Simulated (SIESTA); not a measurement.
LuSb under changes of volume

One of the cells (28.637 Å³/atom); the others are scaled copies at fixed shape and fractional positions:

```
Lu Sb
1.0
     0.00000    3.05946    3.05946
     3.05946    0.00000    3.05946
     3.05946    3.05946    0.00000
Lu Sb
1 1
Direct
  0.00000 0.00000 0.00000
  0.50000 0.50000 0.50000
```

The cell is a database's computed one.

| Item | Value |
| --- | --- |
| Program | SIESTA 5.4.2 |
| Functional | PBE |
| Potentials or basis | PseudoDojo 0.4 standard (PBE files) |
| Basis | DZP (energy shift 0.002 Ry; radii capped at 9.5 bohr) |
| Grid cutoff | 500 Ry |
| Energy shift | 0.002 Ry |
| k mesh | 8 × 8 × 8 |
| Occupations | fermi-dirac, width 0.05 eV |
| Spin | no spin polarisation |

```tsv
volume (Å³/atom)	energy over the lowest point (meV/atom)	pressure (GPa)
26.391	?	?
26.953	17.21	3.8
27.514	6.42	2.3
28.637	0.00	-0.5
29.199	3.66	-1.6
29.760	12.48	-2.7
```

Question: What does the run at 26.391 Å³/atom give?

Answer: Energy over the lowest point 33.82 meV/atom; pressure 5.6 GPa.

Worked out: A Birch-Murnaghan fit of order 3 (a polynomial in V^(-2/3)) to the other rows has its minimum at 28.46 Å³/atom with B0 = V·E''(V) = 70 GPa (rough, since the energies scatter). It gives 32.88 meV/atom at 26.391 Å³/atom, against the run's 33.82, and -dE/dV = 5.2 GPa, against 5.6.

Energies are extrapolated to zero smearing.

Caveats: semicore shells carry a single zeta, which can move pressures by several GPa and volumes by a few percent; the basis of atomic orbitals isn't converged, which shifts pressures, moduli and gaps.

Run times: 6 timed runs behind this (PBE single point; inputs of 2 atoms) took 66 to 76 s of wall time each (median 69 s), on one thread of Arm Neoverse V1. Launch command of the longest: `siesta < LuSb.fdf > LuSb.out 2>&1`. The hosts were shared with other jobs.
